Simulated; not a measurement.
# TiSiH3 (doublet): from a generated start to a stationary point

Where does this start of TiSiH3 (doublet) end when it is relaxed?

Computed with an electronic-structure code, Gaussian basis. Level: UKS PBE0/def2-TZVP.

### Step 1. The system as given

5 atoms, charge 0, spin multiplicity 2.

Atoms are counted from 1 here; the program's logs count them from 0.

Bond lengths: Ti1–Si2 2.878 Å, Si2–H3 1.595 Å, Si2–H4 1.507 Å. Angles: Ti1–Si2–H3 80.3°, Ti1–Si2–H4 149.5°, H3–Si2–H4 92.5°.

The start was built by rule and, where that kept it together, relaxed with GFN2-xTB. Sticks and bond lists go by distance. 

### Step 2. The run

in.yaml reads:

```yaml
crystal:
  periodic: [false, false, false]
  atoms:
    - {symbol: Ti, position_ang: [-0.927181, -0.100664, -0.622116]}
    - {symbol: Si, position_ang: [1.388029, 0.168254, 1.066602]}
    - {symbol: H, position_ang: [1.616574, -1.317413, 0.534084]}
    - {symbol: H, position_ang: [2.868140, 0.413763, 1.213175]}
    - {symbol: H, position_ang: [0.870656, 0.995919, -1.923105]}
basis:
  gaussian: {orbitals: def2-TZVP}
magnetization: {spin_polarized: true, initial_magnetization: 1}
hamiltonian: {xc: pbe0}
relax: {f_tol: 0.004, max_steps: 80}
```

The run is started by

```console
dft run in.yaml --threads 1 --pin off --events-out ev --progress --plain --max-ram 2176MiB
```

The program printed:

```text
Functional definition: PBE0
  name "PBE0"
  cite "Adamo & Barone, J. Chem. Phys. 110, 6158 (1999) doi:10.1063/1.478522"
  cite "Perdew, Burke & Ernzerhof, Phys. Rev. Lett. 77, 3865 (1996) doi:10.1103/PhysRevLett.77.3865"
  parent pbe
  parameter a = 0.25
  parameter kappa = 0.804
  parameter beta = 0.06672455060314922
  exchange = (1 - a)*pbe_x(kappa = kappa, mu = beta*pi^2/3) + a*exact_x
  correlation = pbe_c(beta = beta)
866 factors; their error is unknown
mean field evaluation 1: about -31023.4184 eV, gradient 2.0e1 eV
mean field evaluation 2: about -31017.7948 eV, gradient 3.8e1 eV
mean field evaluation 4: about -31025.3518 eV, gradient 9.9e0 eV
mean field evaluation 8: about -31026.3212 eV, gradient 9.0e-1 eV
mean field evaluation 16: about -31026.4856 eV, gradient 1.9e-1 eV
mean field evaluation 32: about -31026.6944 eV, gradient 4.3e-6 eV
mean field evaluation 64: about -31026.2951 eV, gradient 3.8e-1 eV
mean field evaluation 96: about -31025.4776 eV, gradient 1.5e0 eV
mean field evaluation 128: about -31026.6053 eV, gradient 1.1e-2 eV
mean field evaluation 160: about -31026.6054 eV, gradient 7.8e-3 eV
mean field evaluation 192: about -31026.6824 eV, gradient 6.2e-1 eV
mean field evaluation 224: about -31026.0128 eV, gradient 2.3e0 eV
mean field evaluation 256: about -31026.5738 eV, gradient 4.5e-1 eV
mean field evaluation 288: about -31026.6909 eV, gradient 5.0e-2 eV
mean field evaluation 320: about -31026.6053 eV, gradient 8.7e-3 eV
mean field evaluation 352: about -31026.6020 eV, gradient 1.2e-1 eV
mean field -31026.69444649 eV, -1140.2099902598 hartree, gradient 2.5e-7 eV, S^2 1.738409; 15 other end points of the search recorded, 0 dependent functions left out
the calculation of the forces begins
reference -31026.69448193 eV, -1140.2099915619 hartree; 20, 19 occupied and 80, 81 virtual orbitals, 866 factors
relax step   1: F+E_penalty+E_count = -31026.69444649 eV  Δ(F+E_penalty+E_count) = +0.000e0 eV  max|allowed force component| = 3.059e0 eV/Å  Δτ_max = 0.0000 Å  (2006 SCF iters, accepted)
these checks for a lower state are left out or cut short: starts, cluster_reference, orbital_swaps, neighbouring_geometries, increment
866 factors; their error is unknown
mean field -31027.72029588 eV, -1140.2476895292 hartree, gradient 1.7e-7 eV, S^2 1.641228; 0 other end points of the search recorded, 0 dependent functions left out
the calculation of the forces begins
reference -31027.72033052 eV, -1140.2476908025 hartree; 20, 19 occupied and 80, 81 virtual orbitals, 866 factors
relax step   2: F+E_penalty+E_count = -31027.72029588 eV  Δ(F+E_penalty+E_count) = -1.026e0 eV  max|allowed force component| = 2.943e0 eV/Å  Δτ_max = 0.1950 Å  (195 SCF iters, accepted)
these checks for a lower state are left out or cut short: starts, cluster_reference, orbital_swaps, neighbouring_geometries, increment
866 factors; their error is unknown
mean field evaluation 384: about -31028.5275 eV, gradient 2.0e-2 eV
mean field -31028.52757522 eV, -1140.2773564978 hartree, gradient 2.2e-7 eV, S^2 1.514411; 0 other end points of the search recorded, 0 dependent functions left out
the calculation of the forces begins
reference -31028.52761012 eV, -1140.2773577805 hartree; 20, 19 occupied and 80, 81 virtual orbitals, 866 factors
relax step   3: F+E_penalty+E_count = -31028.52757522 eV  Δ(F+E_penalty+E_count) = -8.073e-1 eV  max|allowed force component| = 1.834e0 eV/Å  Δτ_max = 0.1976 Å  (164 SCF iters, accepted)
these checks for a lower state are left out or cut short: starts, cluster_reference, orbital_swaps, neighbouring_geometries, increment
866 factors; their error is unknown
mean field -31028.79154376 eV, -1140.2870571630 hartree, gradient 9.1e-6 eV, S^2 1.404615; 0 other end points of the search recorded, 0 dependent functions left out
the calculation of the forces begins
reference -31028.79157956 eV, -1140.2870584786 hartree; 20, 19 occupied and 80, 81 virtual orbitals, 866 factors
relax step   4: F+E_penalty+E_count = -31028.79154376 eV  Δ(F+E_penalty+E_count) = -2.640e-1 eV  max|allowed force component| = 9.035e-1 eV/Å  Δτ_max = 0.1917 Å  (92 SCF iters, accepted)
these checks for a lower state are left out or cut short: starts, cluster_reference, orbital_swaps, neighbouring_geometries, increment
866 factors; their error is unknown
mean field evaluation 416: about -31028.9227 eV, gradient 3.4e-5 eV
mean field -31028.92266360 eV, -1140.2918757283 hartree, gradient 3.5e-7 eV, S^2 1.438243; 0 other end points of the search recorded, 0 dependent functions left out
the calculation of the forces begins
reference -31028.92269998 eV, -1140.2918770652 hartree; 20, 19 occupied and 80, 81 virtual orbitals, 866 factors
relax step   5: F+E_penalty+E_count = -31028.92266360 eV  Δ(F+E_penalty+E_count) = -1.311e-1 eV  max|allowed force component| = 2.135e-1 eV/Å  Δτ_max = 0.1945 Å  (150 SCF iters, accepted)
these checks for a lower state are left out or cut short: starts, cluster_reference, orbital_swaps, neighbouring_geometries, increment
866 factors; their error is unknown
mean field -31028.96568295 eV, -1140.2934566600 hartree, gradient 7.0e-6 eV, S^2 1.479816; 0 other end points of the search recorded, 0 dependent functions left out
the calculation of the forces begins
reference -31028.96571988 eV, -1140.2934580171 hartree; 20, 19 occupied and 80, 81 virtual orbitals, 866 factors
relax step   6: F+E_penalty+E_count = -31028.96568295 eV  Δ(F+E_penalty+E_count) = -4.302e-2 eV  max|allowed force component| = 2.951e-1 eV/Å  Δτ_max = 0.1947 Å  (86 SCF iters, accepted)
these checks for a lower state are left out or cut short: starts, cluster_reference, orbital_swaps, neighbouring_geometries, increment
866 factors; their error is unknown
mean field evaluation 448: about -31029.0468 eV, gradient 8.1e-6 eV
mean field -31029.04683457 eV, -1140.2964389271 hartree, gradient 8.1e-6 eV, S^2 1.501908; 0 other end points of the search recorded, 0 dependent functions left out
the calculation of the forces begins
reference -31029.04687192 eV, -1140.2964402999 hartree; 20, 19 occupied and 80, 81 virtual orbitals, 866 factors
relax step   7: F+E_penalty+E_count = -31029.04683457 eV  Δ(F+E_penalty+E_count) = -8.115e-2 eV  max|allowed force component| = 3.799e-1 eV/Å  Δτ_max = 0.1950 Å  (87 SCF iters, accepted)
these checks for a lower state are left out or cut short: starts, cluster_reference, orbital_swaps, neighbouring_geometries, increment
866 factors; their error is unknown
mean field -31029.16788681 eV, -1140.3008875150 hartree, gradient 8.6e-6 eV, S^2 1.449165; 0 other end points of the search recorded, 0 dependent functions left out
the calculation of the forces begins
reference -31029.16792409 eV, -1140.3008888849 hartree; 20, 19 occupied and 80, 81 virtual orbitals, 866 factors
relax step   8: F+E_penalty+E_count = -31029.16788681 eV  Δ(F+E_penalty+E_count) = -1.211e-1 eV  max|allowed force component| = 3.845e-1 eV/Å  Δτ_max = 0.1945 Å  (87 SCF iters, accepted)
these checks for a lower state are left out or cut short: starts, cluster_reference, orbital_swaps, neighbouring_geometries, increment
866 factors; their error is unknown
mean field -31029.21535814 eV, -1140.3026320542 hartree, gradient 1.0e-5 eV, S^2 1.342398; 0 other end points of the search recorded, 0 dependent functions left out
the calculation of the forces begins
reference -31029.21539512 eV, -1140.3026334129 hartree; 20, 19 occupied and 80, 81 virtual orbitals, 866 factors
relax step   9: F+E_penalty+E_count = -31029.21535814 eV  Δ(F+E_penalty+E_count) = -4.747e-2 eV  max|allowed force component| = 4.687e-1 eV/Å  Δτ_max = 0.1917 Å  (94 SCF iters, accepted)
these checks for a lower state are left out or cut short: starts, cluster_reference, orbital_swaps, neighbouring_geometries, increment
866 factors; their error is unknown
mean field evaluation 480: about -31029.2536 eV, gradient 5.7e-4 eV
mean field -31029.25356394 eV, -1140.3040360912 hartree, gradient 1.3e-5 eV, S^2 1.379956; 0 other end points of the search recorded, 0 dependent functions left out
the calculation of the forces begins
reference -31029.25360013 eV, -1140.3040374211 hartree; 20, 19 occupied and 80, 81 virtual orbitals, 866 factors
relax step  10: F+E_penalty+E_count = -31029.25356394 eV  Δ(F+E_penalty+E_count) = -3.821e-2 eV  max|allowed force component| = 1.912e-1 eV/Å  Δτ_max = 0.1928 Å  (77 SCF iters, accepted)
these checks for a lower state are left out or cut short: starts, cluster_reference, orbital_swaps, neighbouring_geometries, increment
866 factors; their error is unknown
mean field -31029.26183254 eV, -1140.3043399567 hartree, gradient 8.8e-6 eV, S^2 1.387099; 0 other end points of the search recorded, 0 dependent functions left out
the calculation of the forces begins
reference -31029.26186905 eV, -1140.3043412985 hartree; 20, 19 occupied and 80, 81 virtual orbitals, 866 factors
relax step  11: F+E_penalty+E_count = -31029.26183254 eV  Δ(F+E_penalty+E_count) = -8.269e-3 eV  max|allowed force component| = 1.889e-1 eV/Å  Δτ_max = 0.0991 Å  (75 SCF iters, accepted)
these checks for a lower state are left out or cut short: starts, cluster_reference, orbital_swaps, neighbouring_geometries, increment
866 factors; their error is unknown
mean field -31029.26379904 eV, -1140.3044122244 hartree, gradient 3.1e-6 eV, S^2 1.408563; 0 other end points of the search recorded, 0 dependent functions left out
the calculation of the forces begins
reference -31029.26383564 eV, -1140.3044135693 hartree; 20, 19 occupied and 80, 81 virtual orbitals, 866 factors
relax step  12: F+E_penalty+E_count = -31029.26379904 eV  Δ(F+E_penalty+E_count) = -1.967e-3 eV  max|allowed force component| = 9.387e-2 eV/Å  Δτ_max = 0.0322 Å  (75 SCF iters, accepted)
these checks for a lower state are left out or cut short: starts, cluster_reference, orbital_swaps, neighbouring_geometries, increment
866 factors; their error is unknown
mean field evaluation 512: about -31029.0981 eV, gradient 7.5e-1 eV
mean field -31029.26482294 eV, -1140.3044498521 hartree, gradient 1.2e-5 eV, S^2 1.412251; 0 other end points of the search recorded, 0 dependent functions left out
the calculation of the forces begins
reference -31029.26485954 eV, -1140.3044511969 hartree; 20, 19 occupied and 80, 81 virtual orbitals, 866 factors
relax step  13: F+E_penalty+E_count = -31029.26482294 eV  Δ(F+E_penalty+E_count) = -1.024e-3 eV  max|allowed force component| = 5.029e-2 eV/Å  Δτ_max = 0.0276 Å  (73 SCF iters, accepted)
these checks for a lower state are left out or cut short: starts, cluster_reference, orbital_swaps, neighbouring_geometries, increment
866 factors; their error is unknown
mean field -31029.26564644 eV, -1140.3044801150 hartree, gradient 6.0e-7 eV, S^2 1.422828; 0 other end points of the search recorded, 0 dependent functions left out
the calculation of the forces begins
reference -31029.26568303 eV, -1140.3044814598 hartree; 20, 19 occupied and 80, 81 virtual orbitals, 866 factors
relax step  14: F+E_penalty+E_count = -31029.26564644 eV  Δ(F+E_penalty+E_count) = -8.235e-4 eV  max|allowed force component| = 5.113e-3 eV/Å  Δτ_max = 0.0416 Å  (126 SCF iters, accepted)
these checks for a lower state are left out or cut short: starts, cluster_reference, orbital_swaps, neighbouring_geometries, increment
866 factors; their error is unknown
mean field evaluation 544: about -31029.2657 eV, gradient 9.8e-6 eV
mean field -31029.26568806 eV, -1140.3044816445 hartree, gradient 9.8e-6 eV, S^2 1.425435; 0 other end points of the search recorded, 0 dependent functions left out
the calculation of the forces begins
reference -31029.26572464 eV, -1140.3044829888 hartree; 20, 19 occupied and 80, 81 virtual orbitals, 866 factors
relax step  15: F+E_penalty+E_count = -31029.26568806 eV  Δ(F+E_penalty+E_count) = -4.162e-5 eV  max|allowed force component| = 3.009e-3 eV/Å  Δτ_max = 0.0080 Å  (65 SCF iters, accepted)
866 factors; their error is unknown
mean field evaluation 576: about -30993.4681 eV, gradient 8.5e1 eV
mean field evaluation 608: about -31028.9751 eV, gradient 7.9e-3 eV
mean field evaluation 640: about -31028.9751 eV, gradient 2.4e-5 eV
mean field evaluation 672: about -31029.2657 eV, gradient 1.0e-2 eV
mean field evaluation 704: about -31029.2657 eV, gradient 2.2e-5 eV
mean field evaluation 736: about -31029.2655 eV, gradient 1.7e-2 eV
mean field evaluation 768: about -31029.2657 eV, gradient 1.7e-5 eV
mean field evaluation 800: about -31029.2649 eV, gradient 3.3e-2 eV
mean field evaluation 832: about -31029.2657 eV, gradient 3.4e-5 eV
mean field evaluation 864: about -31028.9750 eV, gradient 1.3e-2 eV
mean field evaluation 896: about -31028.9751 eV, gradient 4.5e-5 eV
mean field evaluation 928: about -31029.2656 eV, gradient 1.2e-2 eV
mean field evaluation 960: about -31029.2657 eV, gradient 9.5e-6 eV
mean field evaluation 992: about -31028.9529 eV, gradient 5.7e-1 eV
mean field -31029.26568806 eV, -1140.3044816445 hartree, gradient 9.8e-6 eV, S^2 1.425435; 15 other end points of the search recorded, 0 dependent functions left out
the calculation of the forces begins
reference -31029.26572464 eV, -1140.3044829888 hartree; 20, 19 occupied and 80, 81 virtual orbitals, 866 factors
Total energy: -31029.26572464 eV, -1140.3044829888 hartree
Atom 0 at    -0.082329    -0.058496    -0.577839 Å, force    -0.001557    -0.000511    -0.003009 eV/Å
Atom 1 at     1.555572     0.379955     1.024574 Å, force     0.000259     0.000487     0.000202 eV/Å
Atom 2 at     1.449898    -0.979182     0.174175 Å, force     0.000056     0.001016     0.000989 eV/Å
Atom 3 at     2.803907     0.099565     1.800115 Å, force     0.001975    -0.000876     0.001528 eV/Å
Atom 4 at     0.089170     0.718018    -2.152385 Å, force    -0.000734    -0.000116     0.000289 eV/Å
Dipole moment:    -0.605348    -0.426456     0.199608 e Å
```

It took 7 min on 1 thread of Arm Neoverse V2, shared host; peak memory 0.33 GiB.

Step by step:

| step | energy from step 1 (eV) | largest force component (eV/Å) |
| --- | --- | --- |
| 1 | 0.0000 | 3.0588 |
| 2 | -1.0258 | 2.9429 |
| 3 | -1.8331 | 1.8342 |
| 4 | -2.0971 | 0.9035 |
| 5 | -2.2282 | 0.2135 |
| 6 | -2.2712 | 0.2951 |
| 7 | -2.3524 | 0.3800 |
| 8 | -2.4734 | 0.3845 |
| 9 | -2.5209 | 0.4687 |
| 10 | -2.5591 | 0.1912 |
| 11 | -2.5674 | 0.1889 |
| 12 | -2.5694 | 0.0939 |
| 13 | -2.5704 | 0.0503 |
| 14 | -2.5712 | 0.0051 |
| 15 | -2.5712 | 0.0030 |

Bonds that changed most:

| bond | before (Å) | after (Å) | change (Å) |
| --- | --- | --- | --- |
| Ti1–H3 | 3.048 | 1.939 | -1.108 |
| Ti1–H5 | 2.475 | 1.764 | -0.711 |
| Ti1–Si2 | 2.878 | 2.333 | -0.545 |
| Si2–H3 | 1.595 | 1.607 | +0.012 |
| Si2–H4 | 1.507 | 1.496 | -0.011 |

Mulliken charges at the end point, from the report:

| atom | value (e) |
| --- | --- |
| Ti1 | 0.44 |
| Si2 | -0.24 |
| H3 | 0.01 |
| H4 | 0.01 |
| H5 | -0.22 |

At the end: Bond lengths: Ti1–Si2 2.333 Å, Ti1–H3 1.939 Å, Ti1–H5 1.764 Å, Si2–H3 1.607 Å, Si2–H4 1.496 Å. Angles: Si2–Ti1–H3 43.0°, Si2–Ti1–H5 117.5°, H3–Ti1–H5 118.6°, Ti1–Si2–H3 55.3°, Ti1–Si2–H4 155.0°, H3–Si2–H4 99.8°, Ti1–H3–Si2 81.7°.

### Step 3. Outcome

```
                  quantity           value
                     steps              15
             energy gained        2.571 eV
shift from the start (rms)         0.669 Å
              total energy  -31029.2657 eV
             dipole moment          3.68 D
                      ⟨S²⟩           1.425
```

In words: By distance, Ti1–H3, Ti1–H5 formed. Ti1–H3 went from 3.048 to 1.939 Å. The determinant is spin-contaminated (excess 0.68). No vibrations were run, so this is a stationary point, not a proven minimum, and this spin need not be the ground state's.
